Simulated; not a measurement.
# CaPd3O4: properties at the relaxed cell, part 3 of 4

Aim: for CaPd3O4, relax it again with other functionals.

DFT PBE, scalar-relativistic, plane waves, PAW. Steps at another level of theory say so in their titles or inputs.

## Step 4: The cell under LDA

Changes to input.yaml since step 3:

```diff
@@ -27,4 +27,3 @@
 hamiltonian:
-  xc: pbe
-  dispersion: d3bj
+  xc: lda
 scf:
```

Started as:

```console
dft run input.yaml --threads 4 --pin off --max-ram 10240MiB --backend cpu --events-out ev --progress --plain --runs-dir out
```

The log of the run:

```text
Warning: RAYON_NUM_THREADS=4 ignored (pool sized by the plan → 4); use --threads N
[... 5 set-up lines as earlier in the session ...]
Functional definition: SPW92
  exchange = slater_x
  correlation = pw_c
Crystal: 16 atoms, lattice volume = 196.761 Å³
Basis set: ecut = 420 eV, 3887 PW (Γ)
Bands: 106, of which v1, the nominal top of the filled ones, is band 88 counted from 1 (87 counted from 0)
[... 2 set-up lines as earlier in the session ...]
k-points: 20 of 216
[... 12 set-up lines as earlier in the session ...]
Functional: x = slater, c = lda
SCF iter   1: F=—  HF=-49054.762057 eV  |F-HF|=—  |Δ(HF+E_count)|=         —  Δρ=1.91e-2  dr2=4.75e-1  ethr=1.77e-3  ⟨swp⟩=5.7  Hψ=7952  notcnv=0  defer=71
preconditioner: auto → Kerker (q_TF=auto, 2.678 Å⁻¹)  [metal: Δε(μ)=0.083 eV  Ē_g=10.988 eV  σ=0.100 eV  W_gap=0.39  n_scr=80 (ndim 8)  ℏωp=29.5 eV  f_vac=0.000  D(μ)=2.05/eV (n_scr^D=6)]
SCF iter   2: F=—  HF=-49054.638240 eV  |F-HF|=—  |Δ(HF+E_count)|=   1.24e-1  Δρ=7.39e-3  dr2=8.11e-2  ethr=2.70e-4  ⟨swp⟩=3.0  Hψ=3670  notcnv=0  defer=161
SCF iter   3: F=—  HF=-49054.614324 eV  |F-HF|=—  |Δ(HF+E_count)|=   2.39e-2  Δρ=1.62e-3  dr2=4.25e-3  ethr=4.61e-5  ⟨swp⟩=2.0  Hψ=2936  notcnv=0  defer=161
SCF iter   4: F=—  HF=-49054.613397 eV  |F-HF|=—  |Δ(HF+E_count)|=   9.27e-4  Δρ=3.45e-4  dr2=3.69e-4  ethr=2.41e-6  ⟨swp⟩=2.4  Hψ=2749  notcnv=0  defer=161
SCF iter   5: F=—  HF=-49054.613319 eV  |F-HF|=—  |Δ(HF+E_count)|=   7.85e-5  Δρ=1.35e-4  dr2=8.01e-5  ethr=2.10e-7  ⟨swp⟩=2.2  Hψ=2718  notcnv=0  defer=161
SCF iter   6: F=—  HF=-49054.613297 eV  |F-HF|=—  |Δ(HF+E_count)|=   2.14e-5  Δρ=4.63e-5  dr2=9.12e-6  ethr=4.55e-8  ⟨swp⟩=2.0  Hψ=2759  notcnv=0  defer=161
SCF iter   7: F=—  HF=-49054.613294 eV  |F-HF|=—  |Δ(HF+E_count)|=   3.78e-6  Δρ=1.65e-5  dr2=9.38e-7  ethr=5.18e-9  ⟨swp⟩=2.0  Hψ=2808  notcnv=0  defer=161
SCF iter   8: F=-49054.613293 eV  HF=-49054.613293 eV  |F-HF|=7.29e-9  |Δ(HF+E_count)|=   2.21e-7  Δρ=4.11e-6  dr2=3.89e-8  ethr=5.68e-11  ⟨swp⟩=9.2  Hψ=9769  notcnv=0
SCF 1 converged in 8 iterations: F = -49054.613293 eV  dr2 = 3.89e-8
relax step   1: F+E_penalty+E_count = -49054.61329334 eV  Δ(F+E_penalty+E_count) = +0.000e0 eV  max|allowed force component| = 7.208e-18 eV/Å  Δτ_max = 0.0000 Å  P = -13.612 GPa  Ω = 196.761 Å³  (8 SCF iters, dr2 threshold 1.00e-7 eV, accepted)
Crystal: 16 atoms, lattice volume = 182.410 Å³
Basis set: ecut = 420 eV, 3575 PW (Γ)
[... 2 set-up lines as earlier in the session ...]
iter 1 solved again at ethr=2.59e-4 eV; its pass at ethr=3.10e-3 eV (dr2=4.55e-1 eV) is discarded
SCF iter   1: F=—  HF=-49055.474484 eV  |F-HF|=—  |Δ(HF+E_count)|=         —  Δρ=1.52e-2  dr2=4.63e-1  ethr=2.59e-4  ⟨swp⟩=1.8  Hψ=8753  notcnv=0
preconditioner: auto → Kerker (q_TF=auto, 2.712 Å⁻¹)  [metal: Δε(μ)=0.086 eV  Ē_g=11.498 eV  σ=0.100 eV  W_gap=0.42  n_scr=56 (ndim 8)  ℏωp=30.6 eV  f_vac=0.000  D(μ)=1.97/eV (n_scr^D=6)]
SCF iter   2: F=—  HF=-49055.394276 eV  |F-HF|=—  |Δ(HF+E_count)|=   8.02e-2  Δρ=7.08e-3  dr2=1.47e-1  ethr=2.59e-4  ⟨swp⟩=2.0  Hψ=2462  notcnv=0
SCF iter   3: F=—  HF=-49055.353819 eV  |F-HF|=—  |Δ(HF+E_count)|=   4.05e-2  Δρ=1.96e-3  dr2=1.98e-2  ethr=8.37e-5  ⟨swp⟩=2.7  Hψ=3436  notcnv=0
SCF iter   4: F=—  HF=-49055.345057 eV  |F-HF|=—  |Δ(HF+E_count)|=   8.76e-3  Δρ=6.69e-4  dr2=1.35e-3  ethr=1.12e-5  ⟨swp⟩=2.0  Hψ=3195  notcnv=0
SCF iter   5: F=—  HF=-49055.344536 eV  |F-HF|=—  |Δ(HF+E_count)|=   5.20e-4  Δρ=2.56e-4  dr2=8.51e-5  ethr=7.65e-7  ⟨swp⟩=2.0  Hψ=3351  notcnv=0
SCF iter   6: F=—  HF=-49055.344514 eV  |F-HF|=—  |Δ(HF+E_count)|=   2.25e-5  Δρ=6.18e-5  dr2=7.66e-6  ethr=4.84e-8  ⟨swp⟩=2.0  Hψ=3175  notcnv=0
SCF iter   7: F=-49055.344513 eV  HF=-49055.344513 eV  |F-HF|=2.43e-7  |Δ(HF+E_count)|=   1.08e-6  Δρ=1.79e-5  dr2=5.60e-7  ethr=9.09e-10  ⟨swp⟩=7.8  Hψ=8813  notcnv=0
SCF 2 converged in 7 iterations: F = -49055.344513 eV  dr2 = 5.60e-7
relax step   2: F+E_penalty+E_count = -49055.34451265 eV  Δ(F+E_penalty+E_count) = -7.312e-1 eV  max|allowed force component| = 9.920e-18 eV/Å  Δτ_max = 0.0000 Å  P = -0.296 GPa  Ω = 182.410 Å³  energy of the carried Pulay correction = +6.508e-2 eV  (7 SCF iters, dr2 threshold 1.60e-6 eV, accepted)
Crystal: 16 atoms, lattice volume = 182.114 Å³
iter 1 solved again at ethr=1.29e-7 eV; its pass at ethr=3.10e-3 eV (dr2=2.27e-4 eV) is discarded
SCF iter   1: F=—  HF=-49055.346208 eV  |F-HF|=—  |Δ(HF+E_count)|=         —  Δρ=3.55e-4  dr2=2.47e-4  ethr=1.29e-7  ⟨swp⟩=2.1  Hψ=7871  notcnv=0
preconditioner: auto → Kerker (q_TF=auto, 2.713 Å⁻¹)  [metal: Δε(μ)=0.091 eV  Ē_g=11.581 eV  σ=0.100 eV  W_gap=0.44  n_scr=56 (ndim 8)  ℏωp=30.6 eV  f_vac=0.000  D(μ)=1.98/eV (n_scr^D=6)]
SCF iter   2: F=—  HF=-49055.346180 eV  |F-HF|=—  |Δ(HF+E_count)|=   2.75e-5  Δρ=1.61e-4  dr2=7.45e-5  ethr=1.29e-7  ⟨swp⟩=1.0  Hψ=2120  notcnv=0
SCF iter   3: F=—  HF=-49055.346142 eV  |F-HF|=—  |Δ(HF+E_count)|=   3.84e-5  Δρ=4.61e-5  dr2=1.14e-5  ethr=4.23e-8  ⟨swp⟩=2.0  Hψ=3152  notcnv=0
SCF iter   4: F=—  HF=-49055.346137 eV  |F-HF|=—  |Δ(HF+E_count)|=   4.93e-6  Δρ=1.59e-5  dr2=7.56e-7  ethr=6.47e-9  ⟨swp⟩=2.0  Hψ=3137  notcnv=0
iter 5 did not close the SCF: its close was put off for the readings that it lacked (scf_convergence_deferred on its scf_iter line)
SCF iter   5: F=-49055.346137 eV  HF=-49055.346137 eV  |F-HF|=4.08e-8  |Δ(HF+E_count)|=   2.87e-7  Δρ=6.36e-6  dr2=5.96e-8  ethr=4.30e-10  ⟨swp⟩=2.0  Hψ=3126  notcnv=0
SCF iter   6: F=-49055.346137 eV  HF=-49055.346137 eV  |F-HF|=5.53e-10  |Δ(HF+E_count)|=   1.78e-8  Δρ=1.37e-6  dr2=2.93e-9  ethr=3.38e-11  ⟨swp⟩=2.5  Hψ=6672  notcnv=0
SCF 3 converged in 6 iterations: F = -49055.346137 eV  dr2 = 2.93e-9
relax step   3: F+E_penalty+E_count = -49055.34613660 eV  Δ(F+E_penalty+E_count) = -1.624e-3 eV  max|allowed force component| = 1.876e-17 eV/Å  Δτ_max = 0.0000 Å  P = +0.045 GPa  Ω = 182.114 Å³  energy of the carried Pulay correction = +6.647e-2 eV  (6 SCF iters, dr2 threshold 2.20e-7 eV, accepted)
[... 11 lines left out ...]
relax step   4: F+E_penalty+E_count = -49055.29940480 eV  Δ(F+E_penalty+E_count) = +4.673e-2 eV  max|allowed force component| = 2.128e-17 eV/Å  Δτ_max = 0.0000 Å  P = -0.355 GPa  Ω = 182.114 Å³  stress off target by 3.55e-1 GPa  SCF on the basis re-selected at this cell (its energy is not comparable with the rows above)  (7 SCF iters)
[... 12 lines left out ...]
relax step   5: F+E_penalty+E_count = -49055.30119666 eV  Δ(F+E_penalty+E_count) = -1.792e-3 eV  max|allowed force component| = 2.813e-17 eV/Å  Δτ_max = 0.0000 Å  P = +0.002 GPa  Ω = 181.807 Å³  energy of the carried Pulay correction = +1.453e-3 eV  (6 SCF iters, dr2 threshold 3.15e-7 eV, accepted)
iter 1 solved again at ethr=1.02e-7 eV; its pass at ethr=3.10e-3 eV (dr2=1.79e-4 eV) is discarded
SCF iter   1: F=—  HF=-49055.300377 eV  |F-HF|=—  |Δ(HF+E_count)|=         —  Δρ=9.18e-6  dr2=2.63e-8  ethr=1.02e-7  ⟨swp⟩=3.0  Hψ=13826  notcnv=0
eigensolver tolerance schedule: the retry pair's looser diagonalisation over-reported the residual by 6804.58 of it (diagonalisation noise at 0.29 of the residual, at the tolerance the schedule requests for it); recorded, not acted on — ethr = c·dr2/N_el stays at c = 1.0e-1
preconditioner: auto → Kerker (q_TF=auto, 2.714 Å⁻¹)  [metal: Δε(μ)=0.092 eV  Ē_g=11.594 eV  σ=0.100 eV  W_gap=0.44  n_scr=56 (ndim 8)  ℏωp=30.7 eV  f_vac=0.000  D(μ)=1.98/eV (n_scr^D=6)]
SCF iter   2: F=—  HF=-49055.300384 eV  |F-HF|=—  |Δ(HF+E_count)|=   6.86e-6  Δρ=4.43e-6  dr2=6.22e-9  ethr=1.49e-11  ⟨swp⟩=2.5  Hψ=4004  notcnv=0
SCF iter   3: F=—  HF=-49055.300384 eV  |F-HF|=—  |Δ(HF+E_count)|=  6.55e-10  Δρ=9.70e-7  dr2=8.57e-10  ethr=3.53e-12  ⟨swp⟩=1.0  Hψ=2120  notcnv=0
iter 4 did not close the SCF: its close was put off for the readings that it lacked (scf_convergence_deferred on its scf_iter line)
SCF iter   4: F=-49055.300384 eV  HF=-49055.300384 eV  |F-HF|=7.28e-11  |Δ(HF+E_count)|=  5.82e-11  Δρ=1.90e-7  dr2=1.26e-10  ethr=1.00e-12  ⟨swp⟩=1.0  Hψ=2120  notcnv=0
iter 5 did not close the SCF: its close was put off for the readings that it lacked (scf_convergence_deferred on its scf_iter line)
SCF iter   5: F=-49055.300384 eV  HF=-49055.300384 eV  |F-HF|=1.46e-11  |Δ(HF+E_count)|=  2.91e-11  Δρ=5.13e-8  dr2=1.13e-11  ethr=1.00e-12  ⟨swp⟩=1.0  Hψ=2120  notcnv=0
iter 6 did not close the SCF: its close was put off for the readings that it lacked (scf_convergence_deferred on its scf_iter line)
SCF iter   6: F=-49055.300384 eV  HF=-49055.300384 eV  |F-HF|=0.00e0  |Δ(HF+E_count)|=  1.46e-11  Δρ=1.68e-8  dr2=1.25e-12  ethr=1.00e-12  ⟨swp⟩=1.0  Hψ=2120  notcnv=0
iter 7 did not close the SCF: its close was put off for the readings that it lacked (scf_convergence_deferred on its scf_iter line)
SCF iter   7: F=-49055.300384 eV  HF=-49055.300384 eV  |F-HF|=0.00e0  |Δ(HF+E_count)|=  1.46e-11  Δρ=5.26e-9  dr2=4.04e-14  ethr=1.00e-12  ⟨swp⟩=1.0  Hψ=2120  notcnv=0
SCF iter   8: F=-49055.300384 eV  HF=-49055.300384 eV  |F-HF|=0.00e0  |Δ(HF+E_count)|=  1.46e-11  Δρ=1.33e-9  dr2=2.56e-15  ethr=1.00e-12  ⟨swp⟩=1.4  Hψ=4460  notcnv=0
SCF 6 converged in 8 iterations: F = -49055.300384 eV  dr2 = 2.56e-15
relax step   6: F+E_penalty+E_count = -49055.30038388 eV  Δ(F+E_penalty+E_count) = +8.128e-4 eV  max|allowed force component| = 2.262e-17 eV/Å  Δτ_max = 0.0000 Å  P = -0.005 GPa  Ω = 181.807 Å³  stress off target by 4.99e-3 GPa  SCF on the basis re-selected at this cell (its energy is not comparable with the rows above)  (8 SCF iters)
basis re-selected at this cell: Δ(F+E_penalty+E_count) = +8.128e-4 eV, ΔP = -0.007 GPa vs the last step (what re-selecting the basis moved, of the pressure what is left beyond the Pulay correction that the steps carried, after the strain that the cell walked since its last selection, with what the two solves' SCF thresholds leave and, on support functions, any second-order correction that the steps lacked; it is no measure of the basis error at this ecutwfc). This SCF's stress stands 4.99e-3 GPa from its target on what of the cell is left free (relax.cell.stress_tol is 5.00e-2 GPa) and its largest allowed force component is 2.26e-17 eV/Å (relax.f_tol is 5.00e-3 eV/Å): within both
SCF converged after 8 iterations
Free energy (F): -49055.300384 eV
Harris-Foulkes:  -49055.300384 eV  (|F-HF|=0.00e0)
Internal energy: -49055.290488 eV  (E = F + TS)
E sigma→0 (E₀):  -49055.295436 eV
Entropy (-TS):   -0.009896 eV (-0.618 meV/atom)
Fermi energy:    14.679427 eV
--- Per-component energies (eV) ---
  E_band       = -1356.344894
  E_kinetic    = 5028.141653
  E_local      = -15943.990986  (includes V_loc(G=0)·N_el)
  E_nonlocal   = 1874.397236
  E_hartree    = 6224.427180
  E_xc         = -1857.425763
  E_vxc        = -2355.110533  (∫ρ·V_xc dr)
  E_paw        = -24541.492700  (= ΣΔE_a)
  E_vpaw       = -2408.657441  (= ΣTr[D̂ρ^β])
  E_aug_tail   = 0.020814  (compensation charges beyond the density's cutoff)
  E_ewald      = -19844.794029
  E_core_change = 5.426106  (= ΣΔE_core)
  E_smearing   = -0.009896  (= −TS)
  E_closure    = -0.000000  (closes the sum)
  Σ components = -49055.300384   (vs F -49055.300384, Δ=0.00e0)
--- Forces (eV/Å), atoms counted from 1 ---
  atom   1  Ca    -0.00000000    -0.00000000    -0.00000000
  atom   2  Ca     0.00000000    -0.00000000     0.00000000
  atom   3  Pd    -0.00000000     0.00000000     0.00000000
  atom   4  Pd    -0.00000000    -0.00000000    -0.00000000
  atom   5  Pd     0.00000000    -0.00000000    -0.00000000
  atom   6  Pd     0.00000000     0.00000000     0.00000000
  atom   7  Pd    -0.00000000    -0.00000000     0.00000000
  atom   8  Pd     0.00000000     0.00000000     0.00000000
  atom   9  O      0.00000000     0.00000000     0.00000000
  atom  10  O     -0.00000000    -0.00000000     0.00000000
  atom  11  O      0.00000000    -0.00000000     0.00000000
  atom  12  O      0.00000000     0.00000000     0.00000000
  atom  13  O     -0.00000000    -0.00000000    -0.00000000
  atom  14  O      0.00000000     0.00000000     0.00000000
  atom  15  O     -0.00000000    -0.00000000     0.00000000
  atom  16  O     -0.00000000    -0.00000000     0.00000000
  max |Σ_I F_I| component: 1.32e-17 eV/Å
--- Stress (GPa, compression-positive) ---
       -0.004994       0.000000      -0.000000
        0.000000      -0.004994       0.000000
       -0.000000       0.000000      -0.004994
  P = ⅓ Tr σ = -0.0050 GPa (-0.050 kbar)
--- Band table (eV; the first three rows and the last of 20) ---
  k-point 0: bands = ["-70.2675", "-70.2653", "-70.2653", "-70.2542", "-70.2542", "-70.2542", "-36.2895", "-36.2895", "-36.2895", "-36.2673", "-36.2673", "-36.2673", "-36.2613", "-36.2613", "-36.2613", "-36.2554", "-36.2554", "-36.2554", "-35.7181", "-35.7181", "-35.7106", "-35.5603", "-35.5603", "-35.5603", "-24.4794", "-24.4753", "-6.3027", "-6.3027", "-6.3027", "-5.8838", "-5.8838", "-5.8838", "-5.1123", "-4.0919", "-3.9822", "-3.9822", "-3.9822", "-3.6693", "-3.6693", "-3.6693", "6.6521", "6.6521", "7.2882", "7.4829", "7.4829", "7.4829", "7.5689", "7.5689", "8.1565", "8.1565", "8.1565", "8.1718", "8.1718", "8.1718", "9.3954", "9.3954", "9.3954", "10.1283", "10.1663", "10.1663", "10.6720", "10.6720", "10.6720", "11.2036", "11.2036", "11.2036", "11.3312", "11.3312", "11.3312", "11.7636", "11.7636", "11.7656", "11.7656", "11.7656", "12.1028", "12.5165", "12.5165", "12.5165", "13.4628", "13.4628", "13.4628", "13.5882", "13.5882", "13.5882", "13.7344", "13.9365", "14.8032", "14.8032", "14.8032", "16.5373", "16.5373", "16.5373", "16.8417", "16.8417", "17.1390", "17.1390", "17.2125", "20.1381", "20.1381", "20.3152", "20.3152", "20.3152", "20.9793", "21.2636", "21.2636", "21.2636"]
  k-point 1: bands = ["-70.2671", "-70.2654", "-70.2647", "-70.2550", "-70.2542", "-70.2542", "-36.2898", "-36.2898", "-36.2877", "-36.2681", "-36.2681", "-36.2665", "-36.2633", "-36.2597", "-36.2597", "-36.2562", "-36.2560", "-36.2560", "-35.7178", "-35.7147", "-35.7040", "-35.5707", "-35.5603", "-35.5603", "-24.4790", "-24.4755", "-6.2937", "-6.2780", "-6.2780", "-5.9595", "-5.9150", "-5.9150", "-4.9750", "-4.0846", "-3.9918", "-3.9918", "-3.9896", "-3.7554", "-3.6507", "-3.6507", "6.6845", "6.7602", "7.2906", "7.4266", "7.4266", "7.4642", "7.5170", "7.5975", "7.9774", "7.9774", "8.1137", "8.3840", "8.5770", "8.5770", "9.2155", "9.2155", "9.4250", "9.9918", "10.1627", "10.1726", "10.5451", "10.5451", "10.6866", "11.0206", "11.0872", "11.0872", "11.3298", "11.5216", "11.5216", "11.7115", "11.7932", "11.8595", "11.8595", "11.8693", "11.9598", "12.5883", "12.5883", "12.6348", "13.2223", "13.4128", "13.4128", "13.5446", "13.5446", "13.5598", "13.8651", "14.0674", "14.2128", "14.7656", "14.7656", "16.3393", "16.5011", "16.5011", "17.1045", "17.1488", "17.1577", "17.3725", "17.4573", "20.0508", "20.0877", "20.3172", "20.3929", "20.3929", "20.4830", "21.1492", "21.3154", "21.3154"]
  k-point 2: bands = ["-70.2666", "-70.2657", "-70.2628", "-70.2572", "-70.2542", "-70.2542", "-36.2903", "-36.2903", "-36.2826", "-36.2686", "-36.2686", "-36.2685", "-36.2643", "-36.2584", "-36.2578", "-36.2578", "-36.2568", "-36.2568", "-35.7169", "-35.7146", "-35.6768", "-35.5993", "-35.5603", "-35.5603", "-24.4781", "-24.4761", "-6.2620", "-6.2097", "-6.2097", "-6.0915", "-5.9966", "-5.9966", "-4.6703", "-4.0647", "-4.0098", "-4.0080", "-4.0080", "-3.9903", "-3.6165", "-3.6165", "6.7598", "6.8656", "7.3015", "7.3015", "7.3501", "7.4104", "7.5457", "7.8503", "8.0016", "8.0888", "8.0888", "8.7641", "8.7641", "8.7907", "9.1471", "9.1471", "9.2946", "9.4088", "10.1928", "10.2077", "10.3302", "10.3302", "10.7684", "10.7684", "10.7781", "11.2947", "11.3497", "11.4507", "11.5953", "11.8016", "11.8016", "11.8623", "12.0388", "12.0763", "12.0763", "12.7697", "12.7748", "12.7748", "12.9991", "13.0899", "13.3176", "13.3176", "13.4275", "13.4275", "13.5731", "13.8072", "14.5849", "14.6650", "14.6650", "15.8243", "16.4321", "16.4321", "17.1893", "17.1958", "17.7556", "18.0631", "18.1621", "19.5155", "19.8024", "19.8776", "20.6067", "20.6067", "20.7167", "20.8907", "21.1254", "21.2335"]
  k-point 19: bands = ["-70.2601", "-70.2601", "-70.2601", "-70.2601", "-70.2601", "-70.2601", "-36.2875", "-36.2875", "-36.2684", "-36.2684", "-36.2684", "-36.2684", "-36.2684", "-36.2684", "-36.2590", "-36.2590", "-36.2590", "-36.2590", "-35.6382", "-35.6382", "-35.6382", "-35.6382", "-35.6382", "-35.6382", "-24.4765", "-24.4765", "-6.1472", "-6.1472", "-6.1472", "-6.1472", "-6.1472", "-6.1472", "-4.0256", "-4.0256", "-4.0256", "-4.0256", "-4.0256", "-4.0256", "-3.8903", "-3.8903", "6.9744", "6.9744", "6.9744", "6.9744", "6.9744", "6.9744", "8.9316", "8.9316", "8.9316", "8.9316", "8.9316", "8.9316", "9.2243", "9.2243", "9.2243", "9.2243", "9.3233", "9.3233", "9.4779", "9.4779", "9.4779", "9.4779", "9.4779", "9.4779", "11.5513", "11.5513", "11.5513", "11.5513", "11.5513", "11.5513", "12.5659", "12.5659", "12.5659", "12.5659", "12.6599", "12.6599", "12.6599", "12.6599", "12.6599", "12.6599", "13.1162", "13.1162", "13.1162", "13.1162", "13.1162", "13.1162", "13.2512", "13.2512", "15.7267", "15.7267", "15.7267", "15.7267", "15.7267", "15.7267", "19.8934", "19.8934", "19.8934", "19.8934", "20.5933", "20.5933", "20.5933", "20.5933", "20.5933", "20.5933", "21.3689", "21.3689"]
--- Relaxed structure (4 steps of the walk, 4 accepted, 2 SCFs on fresh bases) ---
  F+E_penalty+E_count = -49055.30038388 eV   max|allowed force component| = 2.262e-17 eV/Å   (the final SCF, on the basis selected at the relaxed cell)
  cell:  # Å, volume = 181.8074 Å³
    - [5.665050944671272, 7.382731453484404e-34, 1.3000027124613842e-33]
    - [9.30866139787164e-34, 5.665050944671272, 2.5679065925163143e-34]
    - [2.8888949165808534e-34, 2.5679065925163143e-34, 5.665050944671272]
  atoms:
    - { symbol: Ca, position: [-3.3440950733451414e-34, -1.0691290075043882e-34, 1.3005917323930825e-34] }
    - { symbol: Ca, position: [0.5, 0.5, 0.5] }
    - { symbol: Pd, position: [0.25, -9.537951158315773e-35, 0.5] }
    - { symbol: Pd, position: [0.5, 0.75, 1.9252406286364468e-35] }
    - { symbol: Pd, position: [0.75, 2.051488124544655e-35, 0.5] }
    - { symbol: Pd, position: [0.5, 0.25, 1.9252406286364468e-35] }
    - { symbol: Pd, position: [-7.698857266815193e-35, 0.5, 0.75] }
    - { symbol: Pd, position: [8.552526800579772e-36, 0.5, 0.25] }
    - { symbol: O, position: [0.25, 0.25, 0.25] }
    - { symbol: O, position: [0.25, 0.75, 0.75] }
    - { symbol: O, position: [0.75, 0.75, 0.25] }
    - { symbol: O, position: [0.75, 0.25, 0.75] }
    - { symbol: O, position: [0.75, 0.75, 0.75] }
    - { symbol: O, position: [0.75, 0.25, 0.25] }
    - { symbol: O, position: [0.25, 0.25, 0.75] }
    - { symbol: O, position: [0.25, 0.75, 0.25] }
```

Wall time 16 s (4 threads of AMD EPYC 9R45 (Zen 5), shared host); peak memory 0.91 GiB.

The steps of the relaxation:

| step | E - E(step 1) (eV/cell) | largest force component (eV/Å) | pressure (GPa) | volume (Å³) |
| --- | --- | --- | --- | --- |
| 1 | 0.0000 | 0.0000 | -13.61 | 196.76 |
| 2 | -0.7312 | 0.0000 | -0.30 | 182.41 |
| 3 | -0.7328 | 0.0000 | 0.04 | 182.11 |
| 4 | -0.6861 | 0.0000 | -0.36 | 182.11 |
| 5 | -0.6879 | 0.0000 | 0.00 | 181.81 |
| 6 | -0.6871 | 0.0000 | 0.00 | 181.81 |

Step 1 is the start. Steps 4, 6 each repeat the geometry before them on a plane-wave basis chosen anew, so the energy can jump there without any move.

|  | before | after | change |
| --- | --- | --- | --- |
| a (Å) | 5.816 | 5.665 | -2.6 % |
| b (Å) | 5.816 | 5.665 | -2.6 % |
| c (Å) | 5.816 | 5.665 | -2.6 % |
| volume (Å³/atom) | 12.30 | 11.36 | -7.6 % |
| shortest distance (Å) | 2.056 | 2.003 | -2.6 % |
| space group (0.01 Å) | Pm-3n | Pm-3n | same |

Forces and stress were held to the start's 48 operations: a distortion of lower symmetry was not tested.

(Part 3 of 4 ends here.)
